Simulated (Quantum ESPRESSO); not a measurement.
# Fe2Ge (P1) in Quantum ESPRESSO: single point with PBEsol

Aim: the single point of Fe2Ge with PBEsol.

Program: Quantum ESPRESSO 7.5. These are calculated values, not measurements. Logs are shortened: lines on timing, memory, paths and dates and some standing lists are left out, and cuts for length are marked.

## Step 1: The cell of the first run

The typed cell holds 3 atoms: a = 4.164 Å, b = 4.164 Å, c = 2.626 Å, α = 90.00°, β = 90.00°, γ = 120.00°.

The cell comes from a database or a generator and needn't be the stable form of this composition.

## Step 2: Single point, PBEsol, collinear spin, ferromagnetic start (atoms moved at random, drawn with an rms of 0.05 Å)

pw.in

```
&CONTROL
  calculation = 'scf'
  prefix = 'pwscf'
  outdir = './tmp'
  pseudo_dir = './pseudo'
  tprnfor = .true.
  tstress = .true.
  disk_io = 'nowf'
/
&SYSTEM
  ibrav = 0
  nat = 3
  ntyp = 2
  ecutwfc = 56
  ecutrho = 448
  nbnd = 35
  occupations = 'smearing'
  smearing = 'fd'
  degauss = 0.00367493
  nspin = 2
  starting_magnetization(1) = 0
  starting_magnetization(2) = 0.1875
/
&ELECTRONS
  conv_thr = 6d-10
  electron_maxstep = 120
  mixing_beta = 0.3
/
ATOMIC_SPECIES
Ge    72.6300 ge_pbesol_v1.4.uspp.F.UPF
Fe    55.8450 fe_pbesol_v1.5.uspp.F.UPF
CELL_PARAMETERS angstrom
   4.1636340796    0.0000000000    0.0000000000
  -2.0818170398    3.6058128850    0.0000000000
   0.0000000000    0.0000000000    2.6264660000
ATOMIC_POSITIONS crystal
Ge     0.0042280000   -0.0022510000   -0.0070490000
Fe     0.3412070000    0.6679740000    0.4910000000
Fe     0.6738800000    0.3464490000    0.5076670000
K_POINTS automatic
7 7 10 0 0 0
```

Potentials or basis: GBRV 1.5 PBEsol.

Launch:

```sh
> OMP_NUM_THREADS=1 mpirun -n 2 pw.x -nk 2 -in pw.in > pw.out
```

pw.out:

```text
This program is part of the open-source Quantum ESPRESSO suite
     for quantum simulation of materials; please cite
         "P. Giannozzi et al., J. Phys.:Condens. Matter 21 395502 (2009);
         "P. Giannozzi et al., J. Phys.:Condens. Matter 29 465901 (2017);
         "P. Giannozzi et al., J. Chem. Phys. 152 154105 (2020);
     in publications or presentations arising from this work. More details at

     K-points division:     npool     =       2
     Subspace diagonalization in iterative solution of the eigenvalue problem:
     a serial algorithm will be used

     G-vector sticks info
     --------------------
     sticks:   dense  smooth     PW     G-vecs:    dense   smooth      PW
     Sum        1915     955    295                42663    14969    2539

     Using Slab Decomposition

     bravais-lattice index     =            0
     lattice parameter (alat)  =       7.8681  a.u.
     unit-cell volume          =     266.0995 (a.u.)^3
     number of atoms/cell      =            3
     number of atomic types    =            2
     number of electrons       =        46.00
     number of Kohn-Sham states=           35
     kinetic-energy cutoff     =      56.0000  Ry
     charge density cutoff     =     448.0000  Ry
     scf convergence threshold =      6.0E-10
     mixing beta               =       0.3000
     number of iterations used =            8  plain     mixing
     Exchange-correlation= SLA  PW   PSX  PSC
                           (   1   4  10   8   0   0   0)

     celldm(1)=   7.868128  celldm(2)=   0.000000  celldm(3)=   0.000000
     celldm(4)=   0.000000  celldm(5)=   0.000000  celldm(6)=   0.000000

     crystal axes: (cart. coord. in units of alat)
               a(1) = (   1.000000   0.000000   0.000000 )
               a(2) = (  -0.500000   0.866025   0.000000 )
               a(3) = (   0.000000   0.000000   0.630811 )

     reciprocal axes: (cart. coord. in units 2 pi/alat)
               b(1) = (  1.000000  0.577350 -0.000000 )
               b(2) = (  0.000000  1.154701  0.000000 )
               b(3) = (  0.000000 -0.000000  1.585261 )

     PseudoPot. # 1 for Ge read from file:
     ge_pbesol_v1.4.uspp.F.UPF
     Pseudo is Ultrasoft + core correction, Zval = 14.0
     Generated by new atomic code, or converted to UPF format
     Using radial grid of  873 points,  6 beta functions with:
                l(1) =   0
                l(2) =   0
                l(3) =   1
                l(4) =   1
                l(5) =   2
                l(6) =   2
     Q(r) pseudized with  8 coefficients,  rinner =    1.400   1.400   1.400
                                                       1.400   1.400

     PseudoPot. # 2 for Fe read from file:
     fe_pbesol_v1.5.uspp.F.UPF
     Pseudo is Ultrasoft + core correction, Zval = 16.0
     Generated by new atomic code, or converted to UPF format
     Using radial grid of  861 points,  6 beta functions with:
                l(1) =   0
                l(2) =   0
                l(3) =   1
                l(4) =   1
                l(5) =   2
                l(6) =   2
     Q(r) pseudized with  8 coefficients,  rinner =    1.000   1.000   1.000
                                                       1.000   1.000

     atomic species   valence    mass     pseudopotential
     Ge               14.00    72.63000     Ge( 1.00)
     Fe               16.00    55.84500     Fe( 1.00)

     Starting magnetic structure
     atomic species   magnetization
     Ge              0.000
     Fe              0.188

     No symmetry found

   Cartesian axes

     site n.     atom                  positions (alat units)
         1        Ge     tau(   1) = (   0.0053535  -0.0019494  -0.0044466  )
         2        Fe     tau(   2) = (   0.0072200   0.5784825   0.3097282  )
         3        Fe     tau(   3) = (   0.5006555   0.3000336   0.3202419  )

     number of k points=   246  Fermi-Dirac smearing, width (Ry)=  0.0037

     Number of k-points >= 100: set verbosity='high' to print them.

     Dense  grid:    42663 G-vectors     FFT dimensions: (  54,  54,  36)

     Smooth grid:    14969 G-vectors     FFT dimensions: (  40,  40,  24)

     Check: negative core charge=   -0.000027
     Generating pointlists ...
     new r_m :   0.2602 (alat units)  2.0474 (a.u.) for type    1
     new r_m :   0.2338 (alat units)  1.8392 (a.u.) for type    2

     Initial potential from superposition of free atoms

     starting charge      43.9992, renormalised to      46.0000
     Starting wfcs are   35 randomized atomic wfcs

     Self-consistent Calculation

     iteration #  1     ecut=    56.00 Ry     beta= 0.30
     Davidson diagonalization with overlap
     ethr =  1.00E-02,  avg # of iterations =  4.8

     total energy              =    -713.40169629 Ry
     estimated scf accuracy    <       1.80374596 Ry

     total magnetization       =     4.59 Bohr mag/cell
     absolute magnetization    =     4.74 Bohr mag/cell

     iteration #  2     ecut=    56.00 Ry     beta= 0.30
     Davidson diagonalization with overlap
     ethr =  3.92E-03,  avg # of iterations =  2.0

     total energy              =    -713.49289944 Ry
     estimated scf accuracy    <       0.20157271 Ry

     total magnetization       =     4.83 Bohr mag/cell
     absolute magnetization    =     4.92 Bohr mag/cell

     iteration #  3     ecut=    56.00 Ry     beta= 0.30
     Davidson diagonalization with overlap
     ethr =  4.38E-04,  avg # of iterations =  2.5

     total energy              =    -713.53035394 Ry
     estimated scf accuracy    <       0.02899382 Ry

     total magnetization       =     5.14 Bohr mag/cell
     absolute magnetization    =     5.20 Bohr mag/cell

     iteration #  4     ecut=    56.00 Ry     beta= 0.30
     Davidson diagonalization with overlap
     ethr =  6.30E-05,  avg # of iterations =  2.3

     total energy              =    -713.53576794 Ry
     estimated scf accuracy    <       0.00467187 Ry

     total magnetization       =     5.09 Bohr mag/cell
     absolute magnetization    =     5.16 Bohr mag/cell

     iteration #  5     ecut=    56.00 Ry     beta= 0.30
     Davidson diagonalization with overlap
     ethr =  1.02E-05,  avg # of iterations =  3.4

     total energy              =    -713.53636562 Ry
     estimated scf accuracy    <       0.00089347 Ry

     total magnetization       =     5.11 Bohr mag/cell
     absolute magnetization    =     5.20 Bohr mag/cell

     iteration #  6     ecut=    56.00 Ry     beta= 0.30
     Davidson diagonalization with overlap
     ethr =  1.94E-06,  avg # of iterations =  2.3

     total energy              =    -713.53637946 Ry
     estimated scf accuracy    <       0.00207501 Ry

     total magnetization       =     5.10 Bohr mag/cell
     absolute magnetization    =     5.20 Bohr mag/cell

     iteration #  7     ecut=    56.00 Ry     beta= 0.30
     Davidson diagonalization with overlap
     ethr =  1.94E-06,  avg # of iterations =  1.0

     total energy              =    -713.53653484 Ry
     estimated scf accuracy    <       0.00009184 Ry

     total magnetization       =     5.10 Bohr mag/cell
     absolute magnetization    =     5.20 Bohr mag/cell

     iteration #  8     ecut=    56.00 Ry     beta= 0.30
     Davidson diagonalization with overlap
     ethr =  2.00E-07,  avg # of iterations =  2.0

     total energy              =    -713.53655706 Ry
     estimated scf accuracy    <       0.00000740 Ry

     total magnetization       =     5.11 Bohr mag/cell
     absolute magnetization    =     5.21 Bohr mag/cell

     iteration #  9     ecut=    56.00 Ry     beta= 0.30
     Davidson diagonalization with overlap
     ethr =  1.61E-08,  avg # of iterations =  2.0

     total energy              =    -713.53656045 Ry
     estimated scf accuracy    <       0.00000364 Ry

     total magnetization       =     5.11 Bohr mag/cell
     absolute magnetization    =     5.21 Bohr mag/cell

     iteration # 10     ecut=    56.00 Ry     beta= 0.30
     Davidson diagonalization with overlap
     ethr =  7.92E-09,  avg # of iterations =  1.5

     total energy              =    -713.53656107 Ry
     estimated scf accuracy    <       0.00000083 Ry

     total magnetization       =     5.12 Bohr mag/cell
     absolute magnetization    =     5.22 Bohr mag/cell

     iteration # 11     ecut=    56.00 Ry     beta= 0.30
     Davidson diagonalization with overlap
     ethr =  1.80E-09,  avg # of iterations =  2.0

     total energy              =    -713.53656142 Ry
     estimated scf accuracy    <       0.00000009 Ry

     total magnetization       =     5.12 Bohr mag/cell
     absolute magnetization    =     5.22 Bohr mag/cell

     iteration # 12     ecut=    56.00 Ry     beta= 0.30
     Davidson diagonalization with overlap
     ethr =  1.88E-10,  avg # of iterations =  1.0

     total energy              =    -713.53656147 Ry
     estimated scf accuracy    <       0.00000002 Ry

     total magnetization       =     5.12 Bohr mag/cell
     absolute magnetization    =     5.22 Bohr mag/cell

     iteration # 13     ecut=    56.00 Ry     beta= 0.30
     Davidson diagonalization with overlap
     ethr =  4.20E-11,  avg # of iterations =  1.6

     total energy              =    -713.53656148 Ry
     estimated scf accuracy    <          1.4E-09 Ry

     total magnetization       =     5.12 Bohr mag/cell
     absolute magnetization    =     5.22 Bohr mag/cell

     iteration # 14     ecut=    56.00 Ry     beta= 0.30
     Davidson diagonalization with overlap
     ethr =  3.03E-12,  avg # of iterations =  2.0

     Magnetic moment per site  (integrated on atomic sphere of radius R)
     atom   1 (R=0.260)  charge= 12.2001  magn=  0.0090
     atom   2 (R=0.234)  charge= 14.1593  magn=  2.4829
     atom   3 (R=0.234)  charge= 14.1603  magn=  2.4809

     End of self-consistent calculation

     Number of k-points >= 100: set verbosity='high' to print the bands.

     the Fermi energy is    16.3384 ev

!    total energy              =    -713.53656150 Ry
     estimated scf accuracy    <          2.5E-10 Ry
     smearing contrib. (-TS)   =      -0.00145620 Ry
     internal energy E=F+TS    =    -713.53510530 Ry

     The total energy is F=E-TS. E is the sum of the following terms:
     one-electron contribution =    -350.12800445 Ry
     hartree contribution      =     208.48357920 Ry
     xc contribution           =    -115.69205952 Ry
     ewald contribution        =    -456.19862052 Ry

     total magnetization       =     5.12 Bohr mag/cell
     absolute magnetization    =     5.22 Bohr mag/cell

     convergence has been achieved in  14 iterations

     Forces acting on atoms (cartesian axes, Ry/au):

     atom    1 type  1   force =    -0.00055902    0.00557445    0.00064279
     atom    2 type  2   force =    -0.00795299    0.00950855   -0.00904214
     atom    3 type  2   force =     0.00851201   -0.01508301    0.00839935

     Total force =     0.025253     Total SCF correction =     0.000013

     Computing stress (Cartesian axis) and pressure

          total   stress  (Ry/bohr**3)                   (kbar)     P=      -64.29
  -0.00039658  -0.00003878   0.00000260          -58.34       -5.70        0.38
  -0.00003878  -0.00050576  -0.00000174           -5.70      -74.40       -0.26
   0.00000260  -0.00000174  -0.00040878            0.38       -0.26      -60.13

=------------------------------------------------------------------------------=
   JOB DONE.
=------------------------------------------------------------------------------=
```

Wall time 5.7 min (2 MPI ranks of Arm Neoverse V1, shared host); peak memory 0.76 GiB.

What came out:

* Free energy: -9708.1595 eV
* Pressure: -6.4 GPa
* Largest force: 0.495 eV/Å
* Band gap on the k mesh: none (metal or under the smearing width)
* Net moment: 5.12 μB per cell
* Absolute moment: 5.22 μB per cell
* Site moments: Ge +0.01; Fe +2.48 μB
* Valence electrons inside the program's atomic spheres: Ge 12.20; Fe 14.16

Forces in eV/Å, atoms in the order of the input:
```
Ge  -0.014  0.143  0.017
Fe  -0.204  0.244 -0.232
Fe   0.219 -0.388  0.216
```

Levels at points of the mesh, in eV from the Fermi level:
Spin up:
| k point | band 24 | band 25 | band 26 | band 27 | band 28 | band 29 |
| --- | --- | --- | --- | --- | --- | --- |
| (0.00, 0.00, 0.00) | -1.46 | 0.12 | 1.90 | 2.02 | 2.66 | 2.83 |
| (0.00, 0.00, -0.50) | -0.69 | -0.47 | 3.51 | 3.65 | 4.51 | 5.94 |
Spin down:
```tsv
k point	band 16	band 17	band 18	band 19	band 20	band 21	band 22	band 23	band 24	band 25
(0.00, 0.00, 0.00)	-3.89	-2.50	-1.26	-1.16	-1.12	0.44	0.55	0.78	1.42	1.55
(0.00, 0.00, -0.50)	-2.07	-1.90	-1.29	-1.01	-0.81	-0.79	-0.29	-0.27	1.27	2.04
```
